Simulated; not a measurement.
**Mo2WS6: a closer look at a trial structure**

The task, for Mo2WS6: see whether it has a gap, which orbitals make up the states near it and how charge is shared, tighten the relaxation and test it by its phonons.

Computed with an electronic-structure code (DFT PBE, scalar-relativistic, plane waves, PAW, unless a step's input says otherwise).

2 further runs of the same task are left out: 1 that didn't finish, 1 set aside as unsound or not needed. Runs told in other sessions of the task aren't counted.

### Step 1. The system as given

The structure is hexagonal, space group P-6m2 (No. 187). The conventional cell has a = 3.186 Å, b = 3.186 Å, c = 23.343 Å, α = 90.00°, β = 90.00°, γ = 120.00°. Around Mo (site symmetry 3m) lie 6 S at 2.41 Å. W (site symmetry -6m2) is surrounded by 6 S at 2.42 Å. Around S (site symmetry 3m) lie 3 Mo at 2.41 Å. S (site symmetry 3m) has 3 W at 2.42 Å in its first shell of neighbours.

Structure file:

```xyz
9
Lattice="3.1860 0.0000 0.0000 -1.5930 2.7592 0.0000 0.0000 0.0000 23.3425" Properties=species:S:1:pos:R:3 pbc="T T T"
Mo    0.0000    0.0000   15.5540
Mo    0.0000    0.0000    7.7885
W     0.0000    0.0000    0.0000
S     0.0000    1.8395   17.1162
S     0.0000    1.8395    1.5716
S     0.0000    1.8395    9.3507
S     0.0000    1.8395   21.7709
S     0.0000    1.8395    6.2263
S     0.0000    1.8395   13.9918
```

The cell was relaxed beforehand at this level, from a generated guess; it is a trial structure. At a tolerance of 0.02 Å it has space group P-6m2 (No. 187); it has 22.80 Å³/atom, an uncorrected energy of -0.87 eV/atom over the elements.

### Step 2. Static run: bands, density of states and charges

The input, input.yaml:

```yaml
crystal:
  lattice:
    - [3.1860365771, 0.0, 0.0]
    - [-1.5930182885, 2.7591886132, 0.0]
    - [0.0, 0.0, 23.3425074484]
  atoms:
    - { symbol: Mo, position: [0.0, 0.0, 0.6663387239] }
    - { symbol: Mo, position: [0.0, 0.0, 0.3336612761] }
    - { symbol: W, position: [0.0, 0.0, 0.0] }
    - { symbol: S, position: [0.3333333333, 0.6666666667, 0.7332633678] }
    - { symbol: S, position: [0.3333333333, 0.6666666667, 0.0673292991] }
    - { symbol: S, position: [0.3333333333, 0.6666666667, 0.4005860528] }
    - { symbol: S, position: [0.3333333333, 0.6666666667, 0.9326707009] }
    - { symbol: S, position: [0.3333333333, 0.6666666667, 0.2667366322] }
    - { symbol: S, position: [0.3333333333, 0.6666666667, 0.5994139472] }
basis:
  ecutwfc: 420
kpoints:
  mp_grid: { grid: [12, 12, 2] }
  band_path:
    path:
      - [[0.0, 0.0, 0.0], [0.5, 0.0, 0.0], [0.33333333, 0.33333333, 0.0], [0.0, 0.0, 0.0], [0.0, 0.0, 0.5], [0.5, 0.0, 0.5], [0.33333333, 0.33333333, 0.5], [0.0, 0.0, 0.5]]
      - [[0.5, 0.0, 0.5], [0.5, 0.0, 0.0]]
      - [[0.33333333, 0.33333333, 0.5], [0.33333333, 0.33333333, 0.0]]
    npoints: 14
hamiltonian:
  xc: pbe
scf:
  occupations: { method: gaussian, width: 0.02 }
  n_extra_bands: 22
output:
  forces: true
  stress: true
  eigenvalues: true
  populations: true
  dos: { projected: true, de: 0.02, nscf_kmesh: { grid: [18, 18, 3] } }
  bader: true
  write_density: true
  write_potential: true
  elf: true
  volumetric_format: npy
```

Started as:

```
$ dft run input.yaml --threads 4 --pin off --max-ram 8192MiB --backend cpu --events-out ev --progress --plain --runs-dir out
```

The log of the run:

```text
Warning: RAYON_NUM_THREADS=4 ignored (pool sized by the plan → 4); use --threads N
scf.n_extra_bands = 22 over 39 filled bands (N_el = 78.0): the run solves 61 bands
Engine: dft, aarch64-unknown-linux-gnu
Pseudopotentials: kind: paw
Pseudopotential: Mo, paw, valence charge 14, recommended cutoff 420 eV (normal), Mo.paw
Pseudopotential: W, paw, valence charge 14, recommended cutoff 420 eV (normal), W.paw
Pseudopotential: S, paw, valence charge 6, recommended cutoff 420 eV (normal), S.paw
Functional definition: PBE
  parameter kappa = 0.804
  parameter beta = 0.06672455060314922
  exchange = pbe_x(kappa = kappa, mu = beta*pi^2/3)
  correlation = pbe_c(beta = beta)
Crystal: 9 atoms, lattice volume = 205.201 Å³
Basis set: ecut = 420 eV, 4051 PW (Γ), exchange–correlation on 48×48×320 points (8 copies of the dense FFT grid, shifted against one another)
Bands: 61, of which v1, the nominal top of the filled ones, is band 39 counted from 1 (38 counted from 0)
Symmetry: 12 space group operations
Space group: P-6m2 (ITA 187), of the structure as read, at distance tolerance 5.9e-5 Å
k-points: 38 of 288 (time reversal used)
Non-local potential: Mo, projectors of the file, l = 0: 3, l = 1: 2, l = 2: 2, l = 3: 1
Non-local potential: W, projectors of the file, l = 0: 3, l = 1: 2, l = 2: 2, l = 3: 1
Non-local potential: S, projectors of the file, l = 0: 2, l = 1: 2, l = 2: 2
PAW form: soft (Blöchl's): semilocal exchange-correlation on the pseudo side does not see the compensation charge
PAW one-centre angular grid: Mo, 590 points (default); XC on 64 Gauss nodes
PAW one-centre angular grid: W, 590 points (default); XC on 64 Gauss nodes
PAW one-centre angular grid: S, 110 points (default); XC on 64 Gauss nodes
Initial density: superposition of atomic densities (neutral atoms: chi_scale 0, normalization atom), corrected by the library's trained network
Initial wavefunctions: pseudopotential atomic-orbital guess
Functional: x = pbe(κ = 0.804, μ = 0.2195149727645171), c = pbe(β = 0.06672455060314922)
SCF iter   1: F=—  HF=-25717.063773 eV  |F-HF|=—  |Δ(HF+E_count)|=         —  Δρ=4.85e-3  dr2=2.92e-2  ethr=1.77e-3  ⟨swp⟩=7.0  Hψ=10975  notcnv=0  defer=208
preconditioner: auto → Resta (q_TF=auto, 2.322 Å⁻¹)  ε∞=4.3  [insulator: Δε(μ)=1.485 eV  Ē_g=10.495 eV  σ=0.020 eV  W_gap=1.00  n_scr=34 (ndim 8)  ℏωp=19.0 eV  f_vac=0.221  D(μ)=0.00/eV (n_scr^D=0)  ε∞_Penn≈4.3]
SCF iter   2: F=—  HF=-25717.073503 eV  |F-HF|=—  |Δ(HF+E_count)|=   9.73e-3  Δρ=2.68e-3  dr2=5.49e-3  ethr=3.74e-5  ⟨swp⟩=3.0  Hψ=3873  notcnv=0  defer=526
SCF iter   3: F=—  HF=-25717.078248 eV  |F-HF|=—  |Δ(HF+E_count)|=   4.74e-3  Δρ=1.32e-3  dr2=2.01e-3  ethr=7.04e-6  ⟨swp⟩=2.0  Hψ=2893  notcnv=0  defer=526
SCF iter   4: F=—  HF=-25717.079998 eV  |F-HF|=—  |Δ(HF+E_count)|=   1.75e-3  Δρ=3.24e-4  dr2=6.47e-4  ethr=2.58e-6  ⟨swp⟩=2.0  Hψ=2820  notcnv=0  defer=526
SCF iter   5: F=—  HF=-25717.079922 eV  |F-HF|=—  |Δ(HF+E_count)|=   7.62e-5  Δρ=1.14e-4  dr2=8.93e-5  ethr=8.29e-7  ⟨swp⟩=2.0  Hψ=2268  notcnv=0  defer=526
SCF iter   6: F=—  HF=-25717.079767 eV  |F-HF|=—  |Δ(HF+E_count)|=   1.56e-4  Δρ=6.26e-5  dr2=3.29e-5  ethr=1.14e-7  ⟨swp⟩=2.0  Hψ=2757  notcnv=0  defer=526
SCF iter   7: F=—  HF=-25717.079758 eV  |F-HF|=—  |Δ(HF+E_count)|=   8.83e-6  Δρ=3.02e-5  dr2=6.99e-6  ethr=4.22e-8  ⟨swp⟩=2.0  Hψ=2517  notcnv=0  defer=526
SCF iter   8: F=—  HF=-25717.079756 eV  |F-HF|=—  |Δ(HF+E_count)|=   1.32e-6  Δρ=1.05e-5  dr2=9.80e-7  ethr=8.96e-9  ⟨swp⟩=2.1  Hψ=2596  notcnv=0  defer=526
SCF iter   9: F=—  HF=-25717.079756 eV  |F-HF|=—  |Δ(HF+E_count)|=   9.23e-9  Δρ=7.92e-6  dr2=9.63e-7  ethr=1.26e-9  ⟨swp⟩=2.0  Hψ=2414  notcnv=0  defer=526
SCF iter  10: F=-25717.079756 eV  HF=-25717.079756 eV  |F-HF|=5.55e-9  |Δ(HF+E_count)|=   9.12e-8  Δρ=1.88e-6  dr2=2.42e-8  ethr=1.28e-10  ⟨swp⟩=21.3  Hψ=19601  notcnv=0
SCF 1 converged in 10 iterations: F = -25717.079756 eV  dr2 = 2.42e-8
NSCF: frozen V_eff on 129 k-points
NSCF: frozen V_eff on 74 k-points
SCF converged after 10 iterations
Free energy (F): -25717.079756 eV
Harris-Foulkes:  -25717.079756 eV  (|F-HF|=5.55e-9)
Internal energy: -25717.079756 eV  (E = F + TS)
E sigma→0 (E₀):  -25717.079756 eV
Fermi energy:    7.820055 eV
--- Per-component energies (eV) ---
  E_band       = -775.220693
  E_kinetic    = 1974.778861
  E_local      = -9455.977391  (includes V_loc(G=0)·N_el)
  E_nonlocal   = 455.371790
  E_hartree    = 3957.582821
  E_xc         = -1217.720697
  E_vxc        = -1223.016307  (∫ρ·V_xc dr)
  E_paw        = -18565.997179  (= ΣΔE_a)
  E_vpaw       = -441.554788  (= ΣTr[D̂ρ^β])
  E_aug_tail   = 0.000023  (compensation charges beyond the density's cutoff)
  E_ewald      = -2865.117984
  E_smearing   = -0.000000  (= −TS)
  E_closure    = -0.000000  (closes the sum)
  Σ components = -25717.079756   (vs F -25717.079756, Δ=0.00e0)
--- Forces (eV/Å), atoms counted from 1 ---
  atom   1  Mo    -0.00000000     0.00000000    -0.00003507
  atom   2  Mo    -0.00000000     0.00000000     0.00003507
  atom   3  W      0.00000000     0.00000000     0.00000000
  atom   4  S      0.00000000    -0.00000000     0.00185841
  atom   5  S      0.00000000    -0.00000000     0.00139797
  atom   6  S      0.00000000    -0.00000000     0.00175684
  atom   7  S      0.00000000    -0.00000000    -0.00139797
  atom   8  S      0.00000000    -0.00000000    -0.00185841
  atom   9  S      0.00000000    -0.00000000    -0.00175684
  max |Σ_I F_I| component: 9.71e-17 eV/Å
--- Stress (GPa, compression-positive) ---
       -0.010699       0.000000      -0.000000
        0.000000      -0.010699      -0.000000
       -0.000000      -0.000000       0.014247
  P = ⅓ Tr σ = -0.0024 GPa (-0.024 kbar)
--- Band table (eV; the first three rows and the last of 38) ---
  k-point 0: bands = ["-66.8697", "-54.0047", "-54.0047", "-31.1429", "-30.9931", "-30.9931", "-28.1388", "-28.1388", "-27.9355", "-27.9355", "-27.9355", "-27.9355", "-7.6367", "-7.2065", "-7.2017", "-6.0140", "-5.9034", "-5.8941", "0.7747", "1.2574", "1.3042", "4.2561", "4.2561", "4.2591", "4.2591", "4.2594", "4.2594", "4.9218", "5.0065", "5.2743", "5.3623", "5.3623", "5.3629", "5.3629", "5.4812", "5.4812", "6.7705", "6.9609", "7.1019", "9.6194", "9.6194", "9.6221", "9.6221", "9.8678", "9.8678", "9.8715", "9.8715", "9.9696", "9.9696", "10.1170", "10.1170", "12.2092", "12.7310", "12.9099", "13.4891", "13.5006", "13.5662", "15.7107", "15.8486", "15.8725", "17.5448"]
  k-point 1: bands = ["-66.8697", "-54.0047", "-54.0047", "-31.1429", "-30.9931", "-30.9931", "-28.1388", "-28.1388", "-27.9355", "-27.9355", "-27.9355", "-27.9355", "-7.6367", "-7.2065", "-7.2017", "-6.0141", "-5.9031", "-5.8944", "0.7749", "1.2547", "1.3069", "4.2561", "4.2561", "4.2591", "4.2591", "4.2594", "4.2594", "4.8705", "5.1289", "5.1992", "5.3623", "5.3623", "5.3629", "5.3629", "5.4812", "5.4812", "6.8194", "6.8975", "7.1204", "9.6194", "9.6194", "9.6221", "9.6221", "9.8678", "9.8678", "9.8716", "9.8716", "9.9696", "9.9696", "10.1170", "10.1170", "12.2175", "12.6782", "12.9664", "13.4538", "13.5291", "13.5625", "15.7106", "15.8503", "15.8711", "17.5451"]
  k-point 2: bands = ["-66.8686", "-54.0022", "-54.0022", "-31.1388", "-31.0156", "-30.9983", "-28.1339", "-28.1339", "-27.9607", "-27.9607", "-27.9412", "-27.9412", "-7.5232", "-7.1047", "-7.0999", "-5.9722", "-5.8615", "-5.8525", "0.9110", "1.3739", "1.4205", "3.9596", "4.0319", "4.0325", "4.3655", "4.3659", "4.3674", "4.5444", "4.5644", "4.6963", "5.2002", "5.2008", "5.3028", "5.6453", "5.6517", "5.7945", "6.7358", "6.8952", "7.0326", "9.4790", "9.4952", "9.5728", "9.6231", "9.7526", "9.7565", "9.7979", "9.8008", "9.8539", "9.8740", "10.0161", "10.1812", "12.6590", "13.1016", "13.2615", "13.6844", "13.7623", "13.8781", "16.1844", "16.3071", "16.3316", "16.9545"]
  k-point 37: bands = ["-66.8511", "-53.9632", "-53.9632", "-31.2380", "-31.2055", "-31.0747", "-28.2119", "-28.2119", "-28.1695", "-28.1695", "-28.0555", "-28.0555", "-5.2236", "-5.1107", "-5.0874", "-5.0843", "-5.0049", "-5.0013", "1.3669", "1.4878", "1.4910", "1.7661", "2.3005", "2.3064", "2.6333", "2.8180", "2.8240", "3.2141", "3.3096", "3.3489", "3.8643", "4.0054", "4.0171", "4.6766", "4.7563", "4.7592", "6.8472", "6.8527", "7.0928", "8.5201", "8.5208", "8.9083", "9.8998", "9.9608", "10.3626", "10.4201", "10.4305", "11.1048", "11.6747", "11.7416", "12.5901", "13.6547", "13.9608", "13.9996", "14.2588", "14.3202", "14.6632", "15.8876", "16.9061", "16.9067", "16.9966"]
--- Löwdin populations: 9 sites ---
  site symbol       q [e]
     0     Mo     13.6626
     1     Mo     13.6626
     2      W     13.5224
     3      S      6.0677
     4      S      6.1196
     5      S      6.0677
     6      S      6.1196
     7      S      6.0677
     8      S      6.0677
  spilling = 0.008234 (of n_electrons = 78.000000)
--- Bader charges: 9 sites ---
  site symbol  charge [e]  shift [e]
     0     Mo      1.2406     0.0019
     1     Mo      1.2406     0.0019
     2      W      1.3788     0.0048
     3      S     -0.6204     0.0010
     4      S     -0.6894     0.0024
     5      S     -0.6203     0.0010
     6      S     -0.6894     0.0024
     7      S     -0.6203     0.0010
     8      S     -0.6203     0.0010
  estimated error of the sums over rays = 2.6e-4 e
```

It took 2.2 min on 4 threads of Arm Neoverse N1, shared host; peak memory 1.3 GiB.

By site:

```tsv
atom	Löwdin electrons	Bader charge (e)	Bader volume (Å³)
Mo1	13.66	+1.24	12.7
Mo2	13.66	+1.24	12.7
W3	13.52	+1.38	13.1
S4	6.07	-0.62	23.9
S5	6.12	-0.69	23.7
S6	6.07	-0.62	23.9
S7	6.12	-0.69	23.7
S8	6.07	-0.62	23.9
S9	6.07	-0.62	23.9
```

The Löwdin counts miss 0.64 of the 78 electrons, which the atomic orbitals do not span, so they are no charges.

bands.tsv at the labelled points (eV, zero at the valence-band top; the bands nearest the gap):

| point | band 36 | band 37 | band 38 | band 39 | band 40 | band 41 | band 42 | band 43 |
| --- | --- | --- | --- | --- | --- | --- | --- | --- |
| Γ | -1.64 | -0.35 | -0.16 | -0.02 | 2.50 | 2.50 | 2.50 | 2.50 |
| M | -1.23 | -0.95 | -0.88 | -0.86 | 1.98 | 1.98 | 2.48 | 2.50 |
| K | -2.34 | -0.27 | -0.27 | -0.03 | 1.40 | 1.40 | 1.79 | 2.78 |
| Γ | -1.64 | -0.35 | -0.16 | -0.02 | 2.50 | 2.50 | 2.50 | 2.50 |
| A | -1.64 | -0.30 | -0.22 | 0.00 | 2.50 | 2.50 | 2.50 | 2.50 |
| L | -1.23 | -0.95 | -0.89 | -0.85 | 1.98 | 1.98 | 2.48 | 2.50 |
| H | -2.36 | -0.27 | -0.27 | -0.03 | 1.40 | 1.40 | 1.79 | 2.78 |
| A | -1.64 | -0.30 | -0.22 | 0.00 | 2.50 | 2.50 | 2.50 | 2.50 |
| L | -1.23 | -0.95 | -0.89 | -0.85 | 1.98 | 1.98 | 2.48 | 2.50 |
| M | -1.23 | -0.95 | -0.88 | -0.86 | 1.98 | 1.98 | 2.48 | 2.50 |
| H | -2.36 | -0.27 | -0.27 | -0.03 | 1.40 | 1.40 | 1.79 | 2.78 |
| K | -2.34 | -0.27 | -0.27 | -0.03 | 1.40 | 1.40 | 1.79 | 2.78 |

Highest filled and lowest empty level along the path:

```
distance (1/Å)  highest filled (eV)  lowest empty (eV)
          0.00                -0.02               2.50
          0.33                -0.26               2.09
          0.65                -1.06               1.89
          0.98                -0.99               1.95
          1.23                -0.78               1.98
          1.42                -0.52               1.92
          1.61                -0.24               1.62
          1.80                -0.03               1.40
          2.17                -0.70               1.90
          2.55                -0.76               1.69
          2.92                -0.09               2.35
          3.13                -0.02               2.50
          3.17                -0.01               2.50
          3.21                 0.00               2.50
          3.25                 0.00               2.50
          3.57                -0.26               2.10
          3.90                -1.06               1.91
          4.22                -0.98               1.95
          4.48                -0.77               1.98
          4.67                -0.52               1.92
          4.85                -0.24               1.62
          5.04                -0.03               1.40
          5.42                -0.70               1.90
          5.79                -0.76               1.70
          6.17                -0.07               2.35
          6.37                -0.85               1.98
          6.40                -0.85               1.98
          6.44                -0.86               1.98
          6.48                -0.86               1.98
          6.51                -0.03               1.40
          6.55                -0.03               1.40
          6.59                -0.03               1.40
          6.63                -0.03               1.40
```

States per cell in windows of 1 eV, from dos.tsv and pdos.tsv (zero at the valence-band top):

```csv
from,to,total,Mo 4d,W 5d,S 3p
-6,-5,7.29,1.63,0.67,4.41
-5,-4,6.52,1.09,0.63,4.05
-4,-3,8.32,1.90,0.77,5.19
-3,-2,7.25,1.63,0.75,4.57
-2,-1,7.16,1.18,0.39,5.25
-1,0,4.86,2.08,1.16,1.40
0,1,0.02,0.00,0.01,0.01
1,2,3.13,1.97,0.06,0.94
2,3,11.01,4.40,2.12,3.73
3,4,6.29,1.73,1.52,2.40
4,5,3.32,0.85,0.73,1.39
5,6,0.99,0.01,0.16,0.15
6,7,3.99,0.08,0.05,0.28
```

Below -6 eV lie 37 or so more states.

Density in a lattice plane of the grid's cell (edges 3.19 and 23.34 Å, at 1.000 of the third edge), which holds Mo and W.

Values in e/Å³, 12 rows by 6 columns:
```
0.08 0.13 0.31 0.45 0.31 0.13
0.00 0.00 0.00 0.00 0.00 0.00
0.08 0.13 0.30 0.44 0.30 0.13
6.28 4.61 0.52 0.23 0.52 4.61
0.08 0.13 0.30 0.45 0.30 0.13
0.00 0.00 0.00 0.00 0.00 0.00
0.08 0.13 0.30 0.45 0.30 0.13
6.28 4.61 0.52 0.23 0.52 4.61
0.08 0.13 0.30 0.44 0.30 0.13
0.00 0.00 0.00 0.00 0.00 0.00
0.08 0.13 0.31 0.45 0.31 0.13
3.54 4.34 0.55 0.25 0.55 4.34
```
Columns run along the first of these edges and rows up along the second, over one cell in 6 and 12 even steps from the bottom left corner. Atoms in the plane (fractional): Mo at (0.00, 0.67), Mo at (0.00, 0.33), W at (0.00, 0.00).

ELF in the same plane.

Ten even steps from '0' (0.00) to '9' (0.79):
```
238983
017971
000000
001310
138983
734743
882428
249994
004740
000000
004740
249994
882428
734743
138983
001310
000000
017971
238983
083438
```
Columns run along the first of these edges and rows up along the second, over one cell in 6 and 20 even steps from the bottom left corner. Atoms in the plane (fractional): Mo at (0.00, 0.67), Mo at (0.00, 0.33), W at (0.00, 0.00).

Both are smooth fields of the valence electrons: close to the nuclei they are not physical.

Maxima of ELF outside the ion cores: 0.95 beside S, off the lines to its neighbours, 0.8 Å from S; 0.87 on the S–W line, 0.8 Å from S; 0.87 on the S–Mo line, 0.8 Å from S.

(Part 1 of 4 ends here.)
